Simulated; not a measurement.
# CH4BFSSi: trial inputs and their diagnosis

3 inputs were typed for CH4BFSSi. Each is run as it stands; the log then has to tell whether the result can be used.

The runs use an electronic-structure code, Gaussian basis; the settings change from run to run.

**1. The molecule**

The structure was relaxed beforehand with PBE0-D4 in a triple-zeta def2 set.

SMILES `FB1CS[SiH2]1`, 9 atoms, charge 0, spin multiplicity 1.

Atoms are counted from 1 here; the program's logs count them from 0.

Bond lengths: F1–B2 1.325 Å, B2–C3 1.564 Å, B2–Si5 1.988 Å, C3–S4 1.859 Å, C3–H6 1.090 Å, C3–H7 1.087 Å, S4–Si5 2.184 Å, Si5–H8 1.487 Å, Si5–H9 1.484 Å. Angles: F1–B2–C3 124.0°, F1–B2–Si5 130.3°, C3–B2–Si5 100.6°, B2–C3–S4 83.4°, B2–C3–H6 117.1°, B2–C3–H7 120.2°, S4–C3–H6 110.6°, S4–C3–H7 110.1°, H6–C3–H7 111.5°, C3–S4–Si5 85.1°, B2–Si5–S4 66.3°, B2–Si5–H8 122.3°, B2–Si5–H9 123.8°, S4–Si5–H8 112.5°, S4–Si5–H9 112.3°, H8–Si5–H9 110.0°.

Coordinates:

```mol
CH4BFSSi
  3D, bonds by distance, orders not assigned

  9  9  0  0  0  0  0  0  0  0999 V2000
    1.5575   -1.3593    0.8551 F   0  0
    0.6164   -0.7244    0.1708 B   0  0
    0.9090    0.3604   -0.9167 C   0  0
    0.0400    1.4877    0.2798 S   0  0
   -1.2399   -0.2348    0.6858 Si  0  0
    1.9480    0.6652   -1.0464 H   0  0
    0.3776    0.3412   -1.8651 H   0  0
   -2.3804   -0.3337   -0.2631 H   0  0
   -1.7395   -0.2486    2.0828 H   0  0
  1  2  8  0
  2  3  8  0
  3  4  8  0
  4  5  8  0
  3  6  8  0
  3  7  8  0
  5  8  8  0
  5  9  8  0
  2  5  8  0
M  END
```

**2. Try 1**

in.yaml

```yaml
crystal:
  periodic: [false, false, false]
  atoms:
    - {symbol: F, position_ang: [2.943208, -2.568794, 1.615813]}
    - {symbol: B, position_ang: [1.164907, -1.368912, 0.322821]}
    - {symbol: C, position_ang: [1.717831, 0.681074, -1.732329]}
    - {symbol: S, position_ang: [0.075613, 2.811401, 0.528719]}
    - {symbol: Si, position_ang: [-2.343120, -0.443761, 1.296011]}
    - {symbol: H, position_ang: [3.681098, 1.257085, -1.977449]}
    - {symbol: H, position_ang: [0.713579, 0.644726, -3.524446]}
    - {symbol: H, position_ang: [-4.498372, -0.630584, -0.497133]}
    - {symbol: H, position_ang: [-3.287126, -0.469727, 3.935867]}
basis:
  gaussian: {orbitals: def2-TZVPD, point_charges: [{charge: 1.00, position_ang: [4.564, 0.910, 0.226]}]}
hamiltonian: {xc: {name: PBE-QIDH}}
```

Started as:

```bash
> dft run in.yaml --threads 4 --pin off --events-out ev --progress --plain --max-ram 10444MiB
```

The log of the run:

```text
Functional definition: PBE-QIDH
  name "PBE-QIDH"
  cite "Brémond, Sancho-García, Pérez-Jiménez & Adamo, J. Chem. Phys. 141, 031101 (2014) doi:10.1063/1.4890314"
  cite "Perdew, Burke & Ernzerhof, Phys. Rev. Lett. 77, 3865 (1996) doi:10.1103/PhysRevLett.77.3865"
  parameter a = 3^(-1/3)
  parameter c = 1/3
  exchange = (1 - a)*pbe_x + a*exact_x
  correlation = (1 - c)*pbe_c + c*(mp2_os + mp2_ss)
1538 factors; integrals over basis functions are off by at most 1.1e-3 eV
mean field evaluation 1: about -23131.5761 eV, gradient 6.2e1 eV
mean field evaluation 2: about -23131.5909 eV, gradient 6.2e1 eV
mean field evaluation 4: about -23066.3990 eV, gradient 8.3e1 eV
mean field evaluation 8: about -23151.0373 eV, gradient 1.6e1 eV
mean field evaluation 16: about -23153.3299 eV, gradient 3.4e-1 eV
mean field evaluation 32: about -23153.3348 eV, gradient 6.2e-1 eV
mean field evaluation 64: about -23153.2456 eV, gradient 3.2e-1 eV
mean field evaluation 96: about -23117.0112 eV, gradient 6.8e1 eV
mean field -23153.33566125 eV, -850.8693916562 hartree, gradient 4.3e-6 eV, S^2 0.000000; 4 other end points of the search recorded, 0 dependent functions left out; unrestricted orbitals would lower it
13 core orbitals not correlated: weight in the atoms' cores, before any rotation towards them, 1.000 or more for the frozen orbitals, at most 0.000 for the correlated occupied ones
reference -23153.33568804 eV, -850.8693926410 hartree; 14, 14 occupied and 212, 212 virtual orbitals, 1538 factors
second order -26.12513745 eV of doubles, -0.00000000 eV of singles
Total energy: -23162.04406719 eV, -851.1894196720 hartree
```

Run time: 18 s. Hardware: 4 threads of Arm Neoverse V2, shared host; peak memory 0.74 GiB.

What is wrong: It ended without an error, which proves nothing about the input. The coordinates are in bohr but typed as ångström. The shortest distance is 2.05 Å (C3–H7), against 1.09 Å in the relaxed molecule. Its energy is no property of the relaxed molecule. To mend it, take the coordinates from the file in ångström, and remove the point charge.

**3. Try 2**

in.yaml

```yaml
crystal:
  periodic: [false, false, false]
  atoms:
    - {symbol: F, position_ang: [1.635352, -1.427314, 0.897804]}
    - {symbol: B, position_ang: [0.647264, -0.760616, 0.179371]}
    - {symbol: C, position_ang: [0.954489, 0.378429, -0.962544]}
    - {symbol: S, position_ang: [0.042013, 1.562115, 0.293775]}
    - {symbol: Si, position_ang: [-1.301921, -0.246570, 0.720110]}
    - {symbol: H, position_ang: [2.045350, 0.698481, -1.098741]}
    - {symbol: H, position_ang: [0.396490, 0.358233, -1.958308]}
    - {symbol: H, position_ang: [-2.499457, -0.350375, -0.276225]}
    - {symbol: H, position_ang: [-1.826445, -0.260997, 2.186909]}
basis:
  gaussian: {orbitals: def2-SVP, final_grid: {core_spheres: 20, valence_spheres: 16, degree: 47}}
magnetization: {spin_polarized: true, initial_magnetization: 2}
hamiltonian: {xc: {name: PBE0}, dispersion: d3bj}
kpoints: {mp_grid: {grid: [2, 2, 2]}}
output: {forces: true}
```

The command is unchanged.

The log of the run:

```text
Error: invalid value for `basis.gaussian`: such a run doesn't read kpoints; remove what it names
```

It took 0.05 s on 4 threads of Arm Neoverse V2, shared host.

What is wrong: Refused before any calculation. The input holds a key that doesn't belong there. It also asks for charge 0 and multiplicity 3, another species or state than the molecule above. Its coordinates are also moved off the relaxed structure (shortest distance 1.14 Å, against 1.09 Å), and have to be restored too. 

**4. Try 3**

in.yaml

```yaml
crystal:
  periodic: [false, false, false]
  atoms:
    - {symbol: F, position_ang: [1.557478, -1.359347, 0.855051]}
    - {symbol: B, position_ang: [0.616442, -0.724397, 0.170830]}
    - {symbol: C, position_ang: [0.909037, 0.360409, -0.916709]}
    - {symbol: S, position_ang: [0.040012, 1.487729, 0.279786]}
    - {symbol: Si, position_ang: [-1.239925, -0.234828, 0.685819]}
    - {symbol: H, position_ang: [1.947952, 0.665220, -1.046420]}
    - {symbol: H, position_ang: [0.377609, 0.341174, -1.865056]}
    - {symbol: H, position_ang: [-2.380435, -0.333691, -0.263071]}
    - {symbol: H, position_ang: [-1.739471, -0.248569, 2.082770]}
basis:
  gaussian: {orbitals: aug-pcseg-2}
hamiltonian: {xc: {name: HF}}
correlation: {method: mp2, frozen_orbitals: {F: 9}}
accuracy: high
output: {forces: true}
```

The command is unchanged.

The log of the run:

```text
Functional definition: HF
  name "HF"
  cite "Fock, Z. Phys. 61, 126 (1930) doi:10.1007/BF01340294"
  parent pbe
  exchange = exact_x
  correlation = 0
Error: "frozen_orbitals" has no count for B
```

Run time: 0.05 s. Hardware: 4 threads of Arm Neoverse V2, shared host.

**Diagnosis.** Refused before any calculation. Frozen orbitals are typed for one element alone, and the program wants a count for each. To mend it, leave frozen_orbitals out, or give every element a count that its core really has.

**5. How the tries ended**

| try | level | ended | cause | time |
| --- | --- | --- | --- | --- |
| 1 | PBE-QIDH/def2-TZVPD | converged | the coordinates are in bohr but typed as ångström | 18 s |
| 2 | PBE0/def2-SVP | refused | the input holds a key that doesn't belong there | 0.05 s |
| 3 | MP2/aug-pcseg-2 | refused | frozen orbitals are typed for one element alone, and the program wants a count for each | 0.05 s |

1 converged, 2 refused. A refusal costs next to no computing time. The dangerous case is the input that converges on a wrong geometry, charge, spin, basis or grid: often only a look at the input shows it.
